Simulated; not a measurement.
# ZrPbO3: rattled cells, part 2 of 2

Aim: for ZrPbO3, see what random moves of the atoms cost.

DFT PBE, scalar-relativistic, plane waves, PAW.

### 10 Changed: ecutwfc 250 eV, pseudopotentials.kind nc, pseudopotentials.accuracy standard

File input.yaml:

```yaml
crystal:
  lattice:
    - [4.4200241257, 0.1758467594, 0.0027694307]
    - [0.1758467594, 3.9897242951, 0.1635884412]
    - [0.0027694307, 0.1635884412, 4.4370790254]
  atoms:
    - { symbol: Zr, position: [0.0145444888, -0.0060649116, -0.0297192609] }
    - { symbol: Pb, position: [0.4956328362, 0.5108231051, 0.4923996973] }
    - { symbol: O, position: [0.5142757801, -0.0336230367, 0.0289929185] }
    - { symbol: O, position: [0.0260034616, 0.0450515103, 0.5203804732] }
    - { symbol: O, position: [-0.0504565668, 0.4838133329, -0.0120538282] }
basis:
  ecutwfc: "250 eV"
kpoints:
  mp_grid: { grid: [6, 6, 6] }
hamiltonian:
  xc: pbe
  pseudopotentials: { kind: nc, accuracy: standard }
scf:
  occupations: { method: gaussian, width: 0.05 }
output:
  forces: true
  eigenvalues: true
  stress: true
```

Command:

```bash
> dft run input.yaml --threads 2 --pin off --max-ram 5120MiB --backend cpu --events-out ev --progress --plain --runs-dir out
```

Output:

```text
Warning: basis.ecutwfc = 250 eV is below the records' recommended 1142.878222 eV, and the density's cutoff is lower with it unless basis.ecutrho_ratio is high enough to keep the records' density cutoff: compare with a run at a higher cutoff
Warning: RAYON_NUM_THREADS=2 ignored (pool sized by the plan → 2); use --threads N
Engine: dft, x86_64-unknown-linux-gnu
Pseudopotentials: kind: nc
Pseudopotential: Zr, nc, valence charge 12, recommended cutoff 897.975746 eV (normal), Zr.nc.paw (PseudoDojo's, or run here from an input of PseudoDojo's; its table is named by hamiltonian.pseudopotentials.accuracy)
Pseudopotential: Pb, nc, valence charge 14, recommended cutoff 850 eV (normal), Pb.nc.paw (PseudoDojo's, or run here from an input of PseudoDojo's; its table is named by hamiltonian.pseudopotentials.accuracy)
Pseudopotential: O, nc, valence charge 6, recommended cutoff 1142.878222 eV (normal), O.nc.paw (PseudoDojo's, or run here from an input of PseudoDojo's; its table is named by hamiltonian.pseudopotentials.accuracy)
Functional definition: PBE
  parameter kappa = 0.804
  parameter beta = 0.06672455060314922
  exchange = pbe_x(kappa = kappa, mu = beta*pi^2/3)
  correlation = pbe_c(beta = beta)
Crystal: 5 atoms, lattice volume = 77.991 Å³
Basis set: ecut = 250 eV, 687 PW (Γ), exchange–correlation on 48×48×48 points (8 copies of the dense FFT grid, shifted against one another)
Bands: 27, of which v1, the nominal top of the filled ones, is band 22 counted from 1 (21 counted from 0)
Symmetry: 1 space group operations
Space group: P1 (ITA 1), of the structure as read, at distance tolerance 4.3e-5 Å
k-points: 112 of 216 (time reversal used)
Non-local potential: Zr, projectors of the file, l = 0: 2, l = 1: 2, l = 2: 2
Non-local potential: Pb, projectors of the file, l = 0: 3, l = 1: 2, l = 2: 2, l = 3: 1
Non-local potential: O, projectors of the file, l = 0: 2, l = 1: 2, l = 2: 1
Initial density: superposition of atomic densities (chi_scale 0.1, normalization cell, long waves kept (reshape's long-wave potential 0.00 eV rms))
Initial wavefunctions: pseudopotential atomic-orbital guess
Functional: x = pbe(κ = 0.804, μ = 0.2195149727645171), c = pbe(β = 0.06672455060314922)
SCF iter   1: F=—  HF=-4508.333623 eV  |F-HF|=—  |Δ(HF+E_count)|=         —  Δρ=3.88e-1  dr2=7.12e1  ethr=3.10e-3  ⟨swp⟩=6.5  Hψ=14707  notcnv=0
preconditioner: auto → Kerker (q_TF=auto, 2.480 Å⁻¹)  [metal: Δε(μ)=0.026 eV  Ē_g=10.993 eV  σ=0.050 eV  W_gap=0.28  n_scr=20 (ndim 8)  ℏωp=25.2 eV  f_vac=0.000  D(μ)=1.20/eV (n_scr^D=6)]
SCF iter   2: F=—  HF=-4490.610320 eV  |F-HF|=—  |Δ(HF+E_count)|=    1.77e1  Δρ=1.64e-1  dr2=7.98e0  ethr=3.10e-3  ⟨swp⟩=3.6  Hψ=8239  notcnv=0  defer=90
preconditioner: auto → Resta (q_TF=auto, 2.480 Å⁻¹)  ε∞=4.2  [insulator: Δε(μ)=1.321 eV  Ē_g=15.094 eV  σ=0.050 eV  W_gap=1.00  n_scr=20 (ndim 8)  ℏωp=26.9 eV  f_vac=0.000  D(μ)=0.00/eV (n_scr^D=0)  ε∞_Penn≈4.2]
SCF iter   3: F=—  HF=-4487.832129 eV  |F-HF|=—  |Δ(HF+E_count)|=    2.78e0  Δρ=6.67e-2  dr2=1.30e0  ethr=3.10e-3  ⟨swp⟩=2.2  Hψ=6131  notcnv=0  defer=110
SCF iter   4: F=—  HF=-4487.304268 eV  |F-HF|=—  |Δ(HF+E_count)|=   5.28e-1  Δρ=8.11e-3  dr2=4.37e-2  ethr=2.96e-3  ⟨swp⟩=2.0  Hψ=6048  notcnv=0  defer=112
SCF iter   5: F=—  HF=-4487.294364 eV  |F-HF|=—  |Δ(HF+E_count)|=   9.90e-3  Δρ=3.33e-3  dr2=9.88e-3  ethr=9.93e-5  ⟨swp⟩=2.5  Hψ=5354  notcnv=0
automatic band count: iteration 5 solves 26 bands in place of 27: the levels show a gap, and the empty bands left out lie too high to hold charge; the band table lists the bands solved (type scf.n_extra_bands for more)
SCF iter   6: F=—  HF=-4487.292360 eV  |F-HF|=—  |Δ(HF+E_count)|=   2.00e-3  Δρ=6.39e-4  dr2=3.16e-4  ethr=2.25e-5  ⟨swp⟩=2.0  Hψ=4356  notcnv=0
SCF iter   7: F=—  HF=-4487.292394 eV  |F-HF|=—  |Δ(HF+E_count)|=   3.39e-5  Δρ=3.05e-4  dr2=7.91e-5  ethr=7.19e-7  ⟨swp⟩=2.0  Hψ=4922  notcnv=0
SCF iter   8: F=—  HF=-4487.391943 eV  |F-HF|=—  |Δ(HF+E_count)|=   9.95e-2  Δρ=3.54e-4  dr2=6.89e-5  ethr=1.80e-7  ⟨swp⟩=2.5  Hψ=5338  notcnv=0
SCF iter   9: F=—  HF=-4487.391931 eV  |F-HF|=—  |Δ(HF+E_count)|=   1.11e-5  Δρ=1.65e-4  dr2=1.69e-5  ethr=1.57e-7  ⟨swp⟩=1.6  Hψ=3191  notcnv=0
SCF iter  10: F=—  HF=-4487.391928 eV  |F-HF|=—  |Δ(HF+E_count)|=   3.20e-6  Δρ=4.12e-5  dr2=9.66e-7  ethr=3.85e-8  ⟨swp⟩=2.0  Hψ=4374  notcnv=0
SCF iter  11: F=-4487.391928 eV  HF=-4487.391928 eV  |F-HF|=1.04e-8  |Δ(HF+E_count)|=   1.76e-7  Δρ=7.72e-6  dr2=2.95e-8  ethr=2.27e-10  ⟨swp⟩=3.9  Hψ=13684  notcnv=0
SCF 1 converged in 11 iterations: F = -4487.391928 eV  dr2 = 2.95e-8
SCF converged after 11 iterations
Free energy (F): -4487.391928 eV
Harris-Foulkes:  -4487.391928 eV  (|F-HF|=1.04e-8)
Internal energy: -4487.391928 eV  (E = F + TS)
E sigma→0 (E₀):  -4487.391928 eV
Fermi energy:    10.384667 eV
--- Per-component energies (eV) ---
  E_band       = -154.835893
  E_kinetic    = 1877.445581
  E_local      = -2563.890803  (includes V_loc(G=0)·N_el)
  E_nonlocal   = -84.744160
  E_hartree    = 741.967412
  E_xc         = -1100.113716
  E_vxc        = -867.582528  (∫ρ·V_xc dr)
  E_ewald      = -3358.056242
  E_smearing   = -0.000000  (= −TS)
  E_closure    = -0.000000  (closes the sum)
  Σ components = -4487.391928   (vs F -4487.391928, Δ=0.00e0)
--- Forces (eV/Å), atoms counted from 1 ---
  atom   1  Zr     0.60387755    -0.53897029     0.86025950
  atom   2  Pb     0.48881581    -0.59444276     0.06176310
  atom   3  O     -1.00509666     0.61396505     0.01352023
  atom   4  O      0.35069204    -0.03944620    -1.27139954
  atom   5  O     -0.43355141     0.57521401     0.33389617
  max |Σ_I F_I| component: 1.63e-2 eV/Å
--- Stress (GPa, compression-positive) ---
       -3.309831      -5.313865      -0.549887
       -5.313865      12.557113      -2.217634
       -0.549887      -2.217634      -4.115741
  P = ⅓ Tr σ = 1.7105 GPa (17.105 kbar)
--- Band table (eV; the first three rows and the last of 112) ---
  k-point 0: bands = ["-35.4922", "-16.6552", "-16.5469", "-16.2984", "-12.0253", "-11.6970", "-11.5555", "-6.0024", "-5.5564", "-5.4237", "-5.1744", "-5.0548", "1.7067", "6.5784", "6.7538", "7.4777", "8.3092", "8.4836", "8.7715", "8.9341", "9.1668", "9.6765", "13.4051", "13.5731", "14.1598", "14.9451"]
  k-point 1: bands = ["-35.5866", "-16.7267", "-16.5510", "-16.2984", "-12.0176", "-11.6615", "-11.4485", "-5.9569", "-5.8420", "-5.7322", "-5.5948", "-5.3232", "1.5933", "6.5340", "6.7556", "7.4225", "8.0436", "8.3522", "8.5883", "8.8033", "8.9224", "9.6268", "13.3567", "13.7112", "14.0233", "14.4387"]
  k-point 2: bands = ["-35.6212", "-16.8627", "-16.5525", "-16.2970", "-12.0072", "-11.6366", "-11.1731", "-6.0434", "-5.9825", "-5.7654", "-5.6697", "-5.4631", "1.3853", "6.4021", "6.5544", "7.3968", "7.8071", "8.3264", "8.4921", "8.7369", "8.9604", "9.6167", "12.0689", "13.8966", "14.3187", "14.4390"]
  k-point 111: bands = ["-35.4908", "-17.3840", "-16.9031", "-16.5962", "-11.0438", "-11.0069", "-10.3226", "-5.8073", "-5.7410", "-5.5034", "-5.2618", "-5.1464", "2.1533", "5.0829", "5.2121", "5.3034", "5.5919", "6.4147", "6.5919", "9.6616", "9.7711", "10.1547", "14.1540", "14.9987", "15.3771", "16.0809"]
```

Wall time 6.5 s (2 threads of Intel Xeon Platinum 8259CL at 2.50GHz (Skylake/Cascade Lake), shared host); peak memory 0.38 GiB.

```
    run     ending   energy change  pressure (GPa)  gap (eV)  force (eV/Å)  cycles   time
 step 9  converged               -            -4.5      1.59          1.01       6   14 s
variant  converged  not comparable             1.7      0.46          1.32      11  6.5 s
```

Total energies don't compare across a change of potentials; the pressure goes from -4.5 to 1.7 GPa, the gap on the mesh goes from 1.59 to 0.46 eV and the largest force goes from 1.01 to 1.32 eV/Å. The cutoff changed too. The cutoff is under what these potentials recommend, as the log warns, so basis error is mixed in.

### 11 rms move = 0.323 Å

File input.yaml:

```yaml
crystal:
  lattice:
    - [4.1620106015, 0.0206758897, -0.0326574572]
    - [0.0206758897, 4.1589914375, -0.0402393066]
    - [-0.0326574572, -0.0402393066, 4.1218269543]
  atoms:
    - { symbol: Zr, position: [-0.0088341791, 0.0659868232, -0.0154508116] }
    - { symbol: Pb, position: [0.5121104997, 0.5208377991, 0.5542764667] }
    - { symbol: O, position: [0.5491955725, -0.0785991652, 0.0492034646] }
    - { symbol: O, position: [0.0026786458, -0.0043868492, 0.4157820093] }
    - { symbol: O, position: [-0.0551505389, 0.4961613922, -0.0038111289] }
basis:
  ecutwfc: 420
kpoints:
  mp_grid: { grid: [6, 6, 6] }
hamiltonian:
  xc: pbe
scf:
  occupations: { method: gaussian, width: 0.05 }
output:
  forces: true
  stress: true
  eigenvalues: true
```

Command:

```bash
> dft run input.yaml --threads 2 --pin off --max-ram 5120MiB --backend cpu --events-out ev --progress --plain --runs-dir out
```

Output (excerpt; [...] marks lines left out):

```text
[...]
SCF converged after 6 iterations
Free energy (F): -17794.848015 eV
[...]
E sigma→0 (E₀):  -17794.848015 eV
Fermi energy:    10.959598 eV
[...]
--- Forces (eV/Å), atoms counted from 1 ---
  atom   1  Zr     2.17839022    -5.15988551    -3.52707434
  atom   2  Pb     0.08473203     1.13702427    -0.64894167
  atom   3  O     -3.80687269     0.55761131    -1.74891203
  atom   4  O      0.90973579    -0.45148516     7.04691231
  atom   5  O      0.63399826     3.91671956    -1.12195580
[...]
--- Stress (GPa, compression-positive) ---
       11.234942      -2.817629       2.554897
       -2.817628      26.580706      -0.443768
        2.554897      -0.443767      16.845162
  P = ⅓ Tr σ = 18.2203 GPa (182.203 kbar)
--- Band table (eV; the first three rows and the last of 112) ---
  k-point 0: bands = ["-36.7202", "-15.5809", "-15.3294", "-14.9931", "-7.0453", "-6.4285", "-6.3827", "-6.0984", "-6.0649", "-6.0398", "-5.7406", "-5.5233", "3.3401", "6.8054", "7.0537", "7.2002", "7.6227", "7.9958", "8.4006", "8.7972", "9.3261", "9.5502", "13.3323", "14.1421", [...]
[...]
```

It took 9.2 s on 2 threads of Intel Xeon Platinum 8259CL at 2.50GHz (Skylake/Cascade Lake), shared host; peak memory 0.5 GiB.

### 12 Changed: mp_grid.shift [0.5, 0.5, 0.5], hubbard.sites [{species: Zr, l: d, u_eff: 8.0}], hubbard.double_counting fll

input.yaml, as its differences from that of step 11:

```diff
@@ -14,5 +14,6 @@
 kpoints:
-  mp_grid: { grid: [6, 6, 6] }
+  mp_grid: { grid: [6, 6, 6], shift: [0.5, 0.5, 0.5] }
 hamiltonian:
   xc: pbe
+  hubbard: { sites: [{ species: Zr, l: d, u_eff: 8.0 }], double_counting: fll }
 scf:
@@ -21,3 +22,3 @@
   forces: true
+  eigenvalues: true
   stress: true
-  eigenvalues: true
```

Command:

```bash
> dft run input.yaml --threads 2 --pin off --max-ram 5120MiB --backend cpu --events-out ev --progress --plain --runs-dir out
```

Output (excerpt; [...] marks lines left out):

```text
Warning: RAYON_NUM_THREADS=2 ignored (pool sized by the plan → 2); use --threads N
Zr: projections on atomic orbitals take those of the free atom [Ar 3d10] 4s2 4p6 4d2 5s2, of charge +0.00 (hamiltonian.pseudopotentials.projection_atoms); the dataset's partial waves leave at most 4.4e-6 of an orbital's norm unspanned inside its sphere
Pb: projections on atomic orbitals take those of the free atom [Xe 4f14] 5d10 6s2 6p2, of charge +0.00 (hamiltonian.pseudopotentials.projection_atoms); the dataset's partial waves leave at most 2.1e-5 of an orbital's norm unspanned inside its sphere
O: projections on atomic orbitals take those of the free atom [He] 2s2 2p4, of charge +0.00 (hamiltonian.pseudopotentials.projection_atoms); the dataset's partial waves leave at most 1.9e-8 of an orbital's norm unspanned inside its sphere
[...]
Pseudopotentials: kind: paw
[...]
SCF iter  10: F=-17787.942401 eV  HF=-17787.942401 eV  |F-HF|=3.79e-9  |Δ(HF+E_count)|=   4.54e-7  Δρ=8.60e-6  dr2=4.34e-8  ethr=2.27e-10  ⟨swp⟩=11.0  Hψ=16775  notcnv=0
[...]
SCF converged after 10 iterations
Free energy (F): -17787.942401 eV
[...]
E sigma→0 (E₀):  -17787.942401 eV
Fermi energy:    11.387800 eV
[...]
--- Forces (eV/Å), atoms counted from 1 ---
  atom   1  Zr     2.98317202    -6.22122679    -4.58909808
  atom   2  Pb     0.16142444     1.34711241    -0.75176764
  atom   3  O     -4.42000926     0.42638467    -1.64455119
  atom   4  O      0.80846287    -0.55143354     8.19135032
  atom   5  O      0.46702961     4.99906907    -1.20612359
[...]
--- Stress (GPa, compression-positive) ---
       15.830153      -2.794972       1.872616
       -2.794973      31.952729      -1.184750
        1.872616      -1.184751      22.266981
  P = ⅓ Tr σ = 23.3500 GPa (233.500 kbar)
--- Band table (eV; the first three rows and the last of 108) ---
[... band rows left out ...]
[...]
Occupation matrices written to <dir>
```

Run time: 21 s. Hardware: 2 threads of Intel Xeon Platinum 8259CL at 2.50GHz (Skylake/Cascade Lake), shared host; peak memory 0.61 GiB.

```
    run     ending                                        energy change  pressure (GPa)  gap (eV)  force (eV/Å)  cycles   time
step 11  converged                                                    0            18.2      1.94          7.12       6  9.2 s
variant  converged  +1.38 eV/atom (U changed: no physical gain or loss)            23.3      2.21          8.29      10   21 s
```

Changing the k-point mesh and Hubbard U moves the energy by +1.38 eV/atom, and the pressure goes from 18.2 to 23.3 GPa, the gap on the mesh goes from 1.94 to 2.21 eV and the largest force goes from 7.12 to 8.29 eV/Å. The U term adds an energy of its own, so the shift says nothing about which run is better. A gap read on a mesh depends on which points the mesh holds, and a coarse mesh shifts the density too. Cost: 10 SCF cycles against 6, 21 s against 9.2 s.

### 13 The scan collected

All points in order; energies are free energies above the reference cell:

```
rms move (Å)  ΔE (meV/atom)  largest force (eV/Å)  shortest distance (Å)  pressure (GPa)  gap on the mesh (eV)
       0.000            0.0                  0.00                   2.10            -2.4                  2.29
       0.051          161.6                  0.38                   2.10           -16.5                  1.74
       0.075           31.8                  1.64                   1.96             1.6                  2.25
       0.096           31.7                  1.37                   1.99             1.5                  2.29
       0.184          149.4                  1.01                   1.96            -4.5                  1.59
       0.323          480.1                  7.12                   1.80            18.2                  1.94
```

### 14 What came out

The summary covers parts 1 to 2.

```
                                                                                                                                       quantity                                                                                                  value
                                                                                                                                 costliest cell                                                               480.1 meV/atom at an rms move of 0.323 Å
                           step 5, run with occupations.method methfessel_paxton, occupations.width 0.2, preconditioner kerker (against step 4)                                                                                           0.0 meV/atom
                       step 7, run with occupations.method methfessel_paxton, occupations.width 0.01, scf.algorithm direct_min (against step 6)                                                                                           0.0 meV/atom
                                step 10, run with ecutwfc 250 eV, pseudopotentials.kind nc, pseudopotentials.accuracy standard (against step 9)       converged; the pressure goes from -4.5 to 1.7 GPa; the gap on the mesh goes from 1.59 to 0.46 eV
step 12, run with mp_grid.shift [0.5, 0.5, 0.5], hubbard.sites [{species: Zr, l: d, u_eff: 8.0}], hubbard.double_counting fll (against step 11)  +1.38 eV/atom; the pressure goes from 18.2 to 23.3 GPa; the gap on the mesh goes from 1.94 to 2.21 eV
```

The cost runs from 31.7 to 480.1 meV/atom. Energy over the square of the rms move lies between 3.5 and 62.9 eV/Å² per atom; a harmonic solid under isotropic random moves would keep it roughly constant, while strain and close contacts change it. The gap on the mesh stays between 1.59 and 2.29 eV. These runs have no spin-orbit coupling; with Pb it would split and shift bands.
